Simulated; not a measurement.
**TlAsF6: a relaxation**

The task: find the equilibrium cell of TlAsF6.

Computed with an electronic-structure code (DFT PBE+D3(BJ), scalar-relativistic, plane waves, PAW, unless a step's input says otherwise).

1 further run of the same task is left out (it didn't finish).

## (1) The starting structure

The structure is trigonal, space group R-3 (No. 148). The conventional cell has a = 7.441 Å, b = 7.441 Å, c = 7.448 Å, α = 90.00°, β = 90.00°, γ = 120.00°. Around Tl (site symmetry -3) lie 12 F at 2.95 to 3.05 Å. Around As (site symmetry -3) lie 6 F at 1.75 Å. F (site symmetry 1) has 1 As at 1.75 Å as nearest neighbours.

Structure file:

```cif
data_structure
_symmetry_space_group_name_H-M 'R-3:H'
_symmetry_Int_Tables_number 148
_cell_length_a 7.4414
_cell_length_b 7.4414
_cell_length_c 7.4482
_cell_angle_alpha 90.000
_cell_angle_beta 90.000
_cell_angle_gamma 120.000
_cell_volume 357.19
loop_
_atom_site_label
_atom_site_type_symbol
_atom_site_symmetry_multiplicity
_atom_site_Wyckoff_symbol
_atom_site_fract_x
_atom_site_fract_y
_atom_site_fract_z
_atom_site_occupancy
Tl1 Tl 3 a 0.00000 0.00000 0.00000 1
As1 As 3 b 0.00000 0.00000 0.50000 1
F1 F 18 f 0.06119 0.21382 0.63686 1
```

Source of the structure: the Materials Project (structure only).

## (2) Probe: one point at the start

input.yaml reads:

```yaml
crystal:
  lattice:
    - [3.7207238988, 2.1481609445, 2.4827232757]
    - [-3.7207238988, 2.1481609445, 2.4827232757]
    - [0.0, -4.2963218891, 2.4827232757]
  atoms:
    - { symbol: Tl, position: [0.0, 0.0, 0.0] }
    - { symbol: As, position: [0.5, 0.5, 0.5] }
    - { symbol: F, position: [0.6980481, 0.78949823, 0.42303816] }
    - { symbol: F, position: [0.78949823, 0.42303816, 0.6980481] }
    - { symbol: F, position: [0.21050177, 0.57696184, 0.3019519] }
    - { symbol: F, position: [0.42303816, 0.6980481, 0.78949823] }
    - { symbol: F, position: [0.57696184, 0.3019519, 0.21050177] }
    - { symbol: F, position: [0.3019519, 0.21050177, 0.57696184] }
basis:
  ecutwfc: 420
kpoints:
  mp_grid: { grid: [6, 6, 6] }
hamiltonian:
  xc: pbe
  dispersion: d3bj
scf:
  occupations: { method: gaussian, width: 0.1 }
output:
  forces: true
  stress: true
  eigenvalues: true
```

Launch:

```
$ dft run input.yaml --threads 4 --pin off --max-ram 9216MiB --backend cpu --events-out ev --progress --plain --runs-dir out
```

The log of the run (excerpt; [...] marks lines left out):

```text
Warning: RAYON_NUM_THREADS=4 ignored (pool sized by the plan → 4); use --threads N
[...]
Pseudopotentials: kind: paw
Pseudopotential: Tl, paw, valence charge 13, recommended cutoff 420 eV (normal), Tl.paw
Pseudopotential: As, paw, valence charge 15, recommended cutoff 420 eV (normal), As.paw
Pseudopotential: F, paw, valence charge 7, recommended cutoff 420 eV (normal), F.paw
Functional definition: PBE
[...]
Crystal: 8 atoms, lattice volume = 119.062 Å³
Basis set: ecut = 420 eV, 2337 PW (Γ), exchange–correlation on 72×72×72 points (8 copies of the dense FFT grid, shifted against one another)
Bands: 43, of which v1, the nominal top of the filled ones, is band 35 counted from 1 (34 counted from 0)
Symmetry: 6 space group operations
Space group: R-3 (ITA 148), of the structure as read, at distance tolerance 4.9e-5 Å
k-points: 40 of 216
[...]
SCF iter   1: F=—  HF=-21151.794199 eV  |F-HF|=—  |Δ(HF+E_count)|=         —  Δρ=1.42e-3  dr2=1.41e-3  ethr=1.77e-3  ⟨swp⟩=6.1  Hψ=7655  notcnv=0  defer=3
[...]
SCF iter   6: F=-21151.794560 eV  HF=-21151.794560 eV  |F-HF|=7.06e-9  |Δ(HF+E_count)|=   9.77e-8  Δρ=9.43e-6  dr2=7.66e-8  ethr=1.43e-10  ⟨swp⟩=8.3  Hψ=7305  notcnv=0
WARN: dispersion: an atom stands within reach of a switch of its C6 between two reference coordination numbers of its element: through that C6 alone, e_disp changes by 0.025 eV or more while the distances to its neighbours run over a stretch of 0.05 Å that contains this geometry (sites [...]
SCF converged after 6 iterations
Free energy (F): -21151.794560 eV
[...]
E sigma→0 (E₀):  -21151.794560 eV
Fermi energy:    4.779299 eV
[...]
--- Forces (eV/Å), atoms counted from 1 ---
  atom   1  Tl    -0.00000000     0.00000000     0.00000000
  atom   2  As     0.00000000    -0.00000000     0.00000000
  atom   3  F     -0.11776616     0.33472573     0.23190424
  atom   4  F      0.34876407    -0.06537438     0.23190424
  atom   5  F     -0.34876407     0.06537438    -0.23190424
  atom   6  F     -0.23099791    -0.26935136     0.23190424
  atom   7  F      0.23099791     0.26935136    -0.23190424
  atom   8  F      0.11776616    -0.33472573    -0.23190424
[...]
--- Stress (GPa, compression-positive) ---
        4.787731      -0.000001       0.000000
        0.000001       4.787731      -0.000000
        0.000000      -0.000000       5.462211
  P = ⅓ Tr σ = 5.0126 GPa (50.126 kbar)
--- Band table (eV; the first three rows and the last of 40) ---
[...]
```

Run time: 2.4 s. Hardware: 4 threads of Arm Neoverse V2, shared host; peak memory 0.52 GiB.

The probe gives pressure 5.0 GPa, largest force 0.42 eV/Å, gap on this mesh 4.74 eV.

## (3) Relaxing cell and atoms

Edit input.yaml of step 2 so:

```diff
@@ -22,3 +22,3 @@
 scf:
-  occupations: { method: gaussian, width: 0.1 }
+  occupations: { method: gaussian, width: 0.02 }
 output:
@@ -27 +27,6 @@
   eigenvalues: true
+relax:
+  adjacent_minimum: "off"
+  f_tol: 0.005
+  max_steps: 80
+  cell: { stress_tol: 0.05 }
```

Launch:

```
$ dft run input.yaml --threads 4 --pin off --max-ram 9216MiB --backend cpu --events-out ev --progress --plain --runs-dir out
```

The log of the run:

```text
Warning: RAYON_NUM_THREADS=4 ignored (pool sized by the plan → 4); use --threads N
Engine: dft, aarch64-unknown-linux-gnu
Pseudopotentials: kind: paw
Pseudopotential: Tl, paw, valence charge 13, recommended cutoff 420 eV (normal), Tl.paw
Pseudopotential: As, paw, valence charge 15, recommended cutoff 420 eV (normal), As.paw
Pseudopotential: F, paw, valence charge 7, recommended cutoff 420 eV (normal), F.paw
Functional definition: PBE
  parameter kappa = 0.804
  parameter beta = 0.06672455060314922
  exchange = pbe_x(kappa = kappa, mu = beta*pi^2/3)
  correlation = pbe_c(beta = beta)
Crystal: 8 atoms, lattice volume = 119.062 Å³
Basis set: ecut = 420 eV, 2337 PW (Γ), exchange–correlation on 72×72×72 points (8 copies of the dense FFT grid, shifted against one another)
Bands: 43, of which v1, the nominal top of the filled ones, is band 35 counted from 1 (34 counted from 0)
Symmetry: 6 space group operations
Space group: R-3 (ITA 148), of the structure as read, at distance tolerance 4.9e-5 Å
k-points: 40 of 216
Non-local potential: Tl, projectors of the file, l = 0: 2, l = 1: 2, l = 2: 2, l = 3: 1
Non-local potential: As, projectors of the file, l = 0: 2, l = 1: 2, l = 2: 3, l = 3: 1
Non-local potential: F, projectors of the file, l = 0: 2, l = 1: 2, l = 2: 1
PAW form: soft (Blöchl's): semilocal exchange-correlation on the pseudo side does not see the compensation charge
PAW one-centre angular grid: Tl, 590 points (default); XC on 64 Gauss nodes
PAW one-centre angular grid: As, 590 points (default); XC on 64 Gauss nodes
PAW one-centre angular grid: F, 110 points (default); XC on 64 Gauss nodes
Initial density: superposition of atomic densities (neutral atoms: chi_scale 0, normalization atom), corrected by the library's trained network
Initial wavefunctions: pseudopotential atomic-orbital guess
Functional: x = pbe(κ = 0.804, μ = 0.2195149727645171), c = pbe(β = 0.06672455060314922)
SCF iter   1: F=—  HF=-21151.794154 eV  |F-HF|=—  |Δ(HF+E_count)|=         —  Δρ=1.43e-3  dr2=1.45e-3  ethr=1.77e-3  ⟨swp⟩=5.9  Hψ=7330  notcnv=0  defer=4
preconditioner: auto → Resta (q_TF=auto, 2.497 Å⁻¹)  ε∞=3.4  [insulator: Δε(μ)=4.764 eV  Ē_g=16.911 eV  σ=0.020 eV  W_gap=1.00  n_scr=24 (ndim 8)  ℏωp=26.4 eV  f_vac=0.163  D(μ)=0.00/eV (n_scr^D=0)  ε∞_Penn≈3.4]
SCF iter   2: F=—  HF=-21151.794326 eV  |F-HF|=—  |Δ(HF+E_count)|=   1.73e-4  Δρ=7.55e-4  dr2=4.59e-4  ethr=2.07e-6  ⟨swp⟩=2.0  Hψ=3330  notcnv=0  defer=141
SCF iter   3: F=—  HF=-21151.794578 eV  |F-HF|=—  |Δ(HF+E_count)|=   2.52e-4  Δρ=1.19e-4  dr2=2.72e-5  ethr=6.56e-7  ⟨swp⟩=2.0  Hψ=2283  notcnv=0  defer=141
SCF iter   4: F=—  HF=-21151.794559 eV  |F-HF|=—  |Δ(HF+E_count)|=   1.91e-5  Δρ=6.00e-5  dr2=5.48e-6  ethr=3.89e-8  ⟨swp⟩=2.0  Hψ=2963  notcnv=0  defer=141
SCF iter   5: F=—  HF=-21151.794560 eV  |F-HF|=—  |Δ(HF+E_count)|=   7.93e-7  Δρ=2.72e-5  dr2=6.31e-7  ethr=7.83e-9  ⟨swp⟩=2.0  Hψ=2963  notcnv=0  defer=141
SCF iter   6: F=-21151.794560 eV  HF=-21151.794560 eV  |F-HF|=2.11e-8  |Δ(HF+E_count)|=   1.62e-7  Δρ=1.10e-5  dr2=9.17e-8  ethr=1.43e-10  ⟨swp⟩=9.2  Hψ=7606  notcnv=0
WARN: dispersion: an atom stands within reach of a switch of its C6 between two reference coordination numbers of its element: through that C6 alone, e_disp changes by 0.025 eV or more while the distances to its neighbours run over a stretch of 0.05 Å that contains this geometry (sites counted from 0 in the run's list of atoms or, in a supercell that it derives, in that cell's: here a list of 8) — site 0 (Tl): coordination number 1.638 (about 1.33 to 1.95 with every neighbour 0.05 Å farther or nearer), switch near 1.428 between the references 1.930 (weight 0.84) and 0.927 (weight 0.16), e_disp changing by some 0.08 eV. This is how the published method behaves, and the energy and the forces stay consistent. Where you compare this geometry's total energy with another's, compare their components.e_disp too, and, where the geometries are yours to choose, keep both on one side of the switch, which a site's coordination number tells: a relaxation that ends in reach of it can search the other side under relax.adjacent_minimum: search, except where no move that the cell, the constraints and the symmetry allow carries the atom there
SCF 1 converged in 6 iterations: F = -21151.794560 eV  dr2 = 9.17e-8
relax step   1: F+E_penalty+E_count = -21151.79456003 eV  Δ(F+E_penalty+E_count) = +0.000e0 eV  max|allowed force component| = 3.488e-1 eV/Å  Δτ_max = 0.0000 Å  P = +5.013 GPa  Ω = 119.062 Å³  (6 SCF iters, dr2 threshold 1.00e-7 eV, accepted)
[... from here on, the SCF cycles and remarks between the steps are left out ...]
relax step   2: F+E_penalty+E_count = -21151.81235906 eV  Δ(F+E_penalty+E_count) = -1.780e-2 eV  max|allowed force component| = 3.218e-1 eV/Å  Δτ_max = 0.0637 Å  P = -0.745 GPa  Ω = 133.690 Å³  energy of the carried Pulay correction = -5.260e-2 eV  (7 SCF iters, dr2 threshold 8.00e-7 eV, accepted)
relax step   3: F+E_penalty+E_count = -21151.90043409 eV  Δ(F+E_penalty+E_count) = -8.808e-2 eV  max|allowed force component| = 1.863e-1 eV/Å  Δτ_max = 0.0321 Å  P = +0.948 GPa  Ω = 127.156 Å³  energy of the carried Pulay correction = -2.988e-2 eV  (7 SCF iters, dr2 threshold 8.00e-7 eV, accepted)
relax step   4: F+E_penalty+E_count = -21151.90656592 eV  Δ(F+E_penalty+E_count) = -6.132e-3 eV  max|allowed force component| = 6.546e-2 eV/Å  Δτ_max = 0.0115 Å  P = +0.424 GPa  Ω = 126.943 Å³  energy of the carried Pulay correction = -2.911e-2 eV  (5 SCF iters, dr2 threshold 8.00e-7 eV, accepted)
relax step   5: F+E_penalty+E_count = -21151.90695541 eV  Δ(F+E_penalty+E_count) = -3.895e-4 eV  max|allowed force component| = 4.094e-3 eV/Å  Δτ_max = 0.0084 Å  P = -0.012 GPa  Ω = 127.078 Å³  energy of the carried Pulay correction = -2.960e-2 eV  (5 SCF iters, dr2 threshold 5.78e-7 eV, accepted)
relax step   6: F+E_penalty+E_count = -21151.90712573 eV  Δ(F+E_penalty+E_count) = -1.703e-4 eV  max|allowed force component| = 2.358e-4 eV/Å  Δτ_max = 0.0006 Å  P = +0.008 GPa  Ω = 127.034 Å³  energy of the carried Pulay correction = -2.944e-2 eV  (5 SCF iters, dr2 threshold 7.17e-9 eV, accepted)
relax step   7: F+E_penalty+E_count = -21151.95281122 eV  Δ(F+E_penalty+E_count) = -4.569e-2 eV  max|allowed force component| = 2.440e-3 eV/Å  Δτ_max = 0.0000 Å  P = +0.708 GPa  Ω = 127.034 Å³  stress off target by 8.27e-1 GPa  SCF on the basis re-selected at this cell (its energy is not comparable with the rows above)  (7 SCF iters)
relax step   8: F+E_penalty+E_count = -21151.95173770 eV  Δ(F+E_penalty+E_count) = +1.074e-3 eV  max|allowed force component| = 1.039e-2 eV/Å  Δτ_max = 0.0095 Å  P = +0.256 GPa  Ω = 128.294 Å³  energy of the carried Pulay correction = -4.790e-3 eV  (5 SCF iters, dr2 threshold 8.00e-7 eV, accepted)
relax step   9: F+E_penalty+E_count = -21151.94971095 eV  Δ(F+E_penalty+E_count) = +2.027e-3 eV  max|allowed force component| = 3.847e-3 eV/Å  Δτ_max = 0.0167 Å  P = +0.057 GPa  Ω = 129.012 Å³  energy of the carried Pulay correction = -7.697e-3 eV  (6 SCF iters, dr2 threshold 1.66e-7 eV, accepted)
relax step  10: F+E_penalty+E_count = -21151.94873976 eV  Δ(F+E_penalty+E_count) = +9.712e-4 eV  max|allowed force component| = 2.064e-3 eV/Å  Δτ_max = 0.0087 Å  P = -0.007 GPa  Ω = 129.269 Å³  energy of the carried Pulay correction = -8.770e-3 eV  (6 SCF iters, dr2 threshold 8.63e-9 eV, accepted)
relax step  11: F+E_penalty+E_count = -21151.95781581 eV  Δ(F+E_penalty+E_count) = -9.076e-3 eV  max|allowed force component| = 1.617e-3 eV/Å  Δτ_max = 0.0000 Å  P = +0.044 GPa  Ω = 129.269 Å³  stress off target by 5.45e-2 GPa  SCF on the basis re-selected at this cell (its energy is not comparable with the rows above)  (6 SCF iters)
relax step  12: F+E_penalty+E_count = -21151.95707403 eV  Δ(F+E_penalty+E_count) = +7.418e-4 eV  max|allowed force component| = 7.877e-3 eV/Å  Δτ_max = 0.0028 Å  P = +0.021 GPa  Ω = 129.479 Å³  energy of the carried Pulay correction = -7.651e-4 eV  (6 SCF iters, dr2 threshold 7.43e-9 eV, accepted)
relax step  13: F+E_penalty+E_count = -21151.95711423 eV  Δ(F+E_penalty+E_count) = -4.019e-5 eV  max|allowed force component| = 4.433e-4 eV/Å  Δτ_max = 0.0015 Å  P = -0.000 GPa  Ω = 129.472 Å³  energy of the carried Pulay correction = -7.382e-4 eV  (5 SCF iters, dr2 threshold 3.88e-9 eV, accepted)
relax step  14: F+E_penalty+E_count = -21151.95797327 eV  Δ(F+E_penalty+E_count) = -8.590e-4 eV  max|allowed force component| = 4.158e-4 eV/Å  Δτ_max = 0.0000 Å  P = +0.003 GPa  Ω = 129.472 Å³  stress off target by 4.51e-3 GPa  SCF on the basis re-selected at this cell (its energy is not comparable with the rows above)  (4 SCF iters)
basis re-selected at this cell: Δ(F+E_penalty+E_count) = -8.590e-4 eV, ΔP = +0.004 GPa vs the last step (what re-selecting the basis moved, of the pressure what is left beyond the Pulay correction that the steps carried, after the strain that the cell walked since its last selection, with what the two solves' SCF thresholds leave and, on support functions, any second-order correction that the steps lacked; it is no measure of the basis error at this ecutwfc). This SCF's stress stands 4.51e-3 GPa from its target on what of the cell is left free (relax.cell.stress_tol is 5.00e-2 GPa) and its largest allowed force component is 4.16e-4 eV/Å (relax.f_tol is 5.00e-3 eV/Å): within both
SCF converged after 4 iterations
Free energy (F): -21151.957973 eV
Harris-Foulkes:  -21151.957973 eV  (|F-HF|=3.42e-10)
Internal energy: -21151.957973 eV  (E = F + TS)
E sigma→0 (E₀):  -21151.957973 eV
Fermi energy:    3.603758 eV
--- Per-component energies (eV) ---
  E_band       = -698.715498
  E_kinetic    = 1670.630166
  E_local      = -8011.907767  (includes V_loc(G=0)·N_el)
  E_nonlocal   = 96.083259
  E_hartree    = 3412.092573
  E_xc         = -784.890154
  E_vxc        = -830.024136  (∫ρ·V_xc dr)
  E_paw        = -13208.831203  (= ΣΔE_a)
  E_vpaw       = -447.694775  (= ΣTr[D̂ρ^β])
  E_aug_tail   = 0.012381  (compensation charges beyond the density's cutoff)
  E_ewald      = -4324.162798
  E_disp       = -0.984431  (pairwise vdW)
  E_smearing   = -0.000000  (= −TS)
  E_closure    = 0.000000  (closes the sum)
  Σ components = -21151.957973   (vs F -21151.957973, Δ=0.00e0)
--- Forces (eV/Å), atoms counted from 1 ---
  atom   1  Tl     0.00000000     0.00000000    -0.00000000
  atom   2  As     0.00000000    -0.00000000     0.00000000
  atom   3  F      0.00013990     0.00006239    -0.00041575
  atom   4  F     -0.00001592    -0.00015236    -0.00041575
  atom   5  F      0.00001592     0.00015236     0.00041575
  atom   6  F     -0.00012398     0.00008996    -0.00041575
  atom   7  F      0.00012398    -0.00008996     0.00041575
  atom   8  F     -0.00013990    -0.00006239     0.00041575
  max |Σ_I F_I| component: 1.79e-18 eV/Å
--- Stress (GPa, compression-positive) ---
        0.004510       0.000000       0.000000
       -0.000000       0.004510       0.000000
        0.000000       0.000000       0.001149
  P = ⅓ Tr σ = 0.0034 GPa (0.034 kbar)
--- Band table (eV; the first three rows and the last of 40) ---
  k-point 0: bands = ["-34.4434", "-34.4434", "-34.3093", "-34.3070", "-34.3070", "-21.5336", "-20.0492", "-20.0176", "-20.0176", "-19.2916", "-19.2916", "-7.7887", "-6.2267", "-6.2256", "-6.2256", "-6.2059", "-6.2059", "-3.7363", "-3.7334", "-3.7334", "-1.7391", "-1.7391", "-1.4393", "-1.1121", "-1.1121", "-0.5133", "-0.5133", "-0.4334", "-0.2401", "-0.0773", "0.0306", "0.0306", "0.3248", "0.3248", "0.7111", "6.5816", "8.7322", "9.2067", "9.2067", "12.5765", "12.5765", "12.6467", "12.8581"]
[... 3 lines left out ...]
--- Relaxed structure (11 steps of the walk, 11 accepted, 3 SCFs on fresh bases) ---
  F+E_penalty+E_count = -21151.95797327 eV   max|allowed force component| = 4.158e-4 eV/Å   (the final SCF, on the basis selected at the relaxed cell)
  cell:  # Å, volume = 129.4715 Å³
    - [3.8097805096551776, 2.1995778027855204, 2.5750380434357436]
    - [-3.8097805096551776, 2.1995778027855204, 2.5750380434357436]
    - [5.32279257312292e-18, -4.3991556056229, 2.5750380433914457]
  atoms:
    - { symbol: Tl, position: [5.072514089734094e-19, 2.176771384235971e-19, 3.530009274838128e-19] }
    - { symbol: As, position: [0.4999999999999999, 0.4999999999999999, 0.5] }
    - { symbol: F, position: [0.6942723836940957, 0.7839728547197392, 0.422213116354515] }
    - { symbol: F, position: [0.7839728547197391, 0.4222131163545149, 0.6942723836940958] }
    - { symbol: F, position: [0.21602714528026082, 0.577786883645485, 0.3057276163059042] }
    - { symbol: F, position: [0.4222131163545147, 0.6942723836940956, 0.7839728547197389] }
    - { symbol: F, position: [0.5777868836454849, 0.3057276163059041, 0.21602714528026082] }
    - { symbol: F, position: [0.3057276163059041, 0.21602714528026068, 0.5777868836454849] }
```

Run time: 42 s. Hardware: 4 threads of Arm Neoverse V2, shared host; peak memory 0.57 GiB.

Step by step:

```
step  E - E(step 1) (eV/cell)  largest force component (eV/Å)  pressure (GPa)  volume (Å³)
   1                   0.0000                          0.3488            5.01       119.06
   2                  -0.0178                          0.3218           -0.74       133.69
   3                  -0.1059                          0.1863            0.95       127.16
   4                  -0.1120                          0.0655            0.42       126.94
   5                  -0.1124                          0.0041           -0.01       127.08
   6                  -0.1126                          0.0002            0.01       127.03
   7                  -0.1583                          0.0024            0.71       127.03
   8                  -0.1572                          0.0104            0.26       128.29
   9                  -0.1552                          0.0038            0.06       129.01
  10                  -0.1542                          0.0021           -0.01       129.27
  11                  -0.1633                          0.0016            0.04       129.27
  12                  -0.1625                          0.0079            0.02       129.48
  13                  -0.1626                          0.0004            0.00       129.47
  14                  -0.1634                          0.0004            0.00       129.47
```

Step 1 is the start. Steps 7, 11, 14 each repeat the geometry before them on a plane-wave basis chosen anew, so the energy can jump there without any move. The walk judges its steps with a correction for the finite basis (Pulay term) that this column leaves out, so accepted steps can climb here and lower ones be refused.

Lengths and angles in the start's conventional setting:

|  | before | after | change |
| --- | --- | --- | --- |
| a (Å) | 7.441 | 7.620 | +2.4 % |
| b (Å) | 7.441 | 7.620 | +2.4 % |
| c (Å) | 7.448 | 7.725 | +3.7 % |
| volume (Å³/atom) | 14.88 | 16.18 | +8.7 % |
| shortest distance (Å) | 1.747 | 1.767 | +1.1 % |
| space group (0.01 Å) | R-3 | R-3 | same |

Forces and stress were held to the start's 6 operations: a distortion of lower symmetry was not tested.

(Continued in part 2 of 2.)
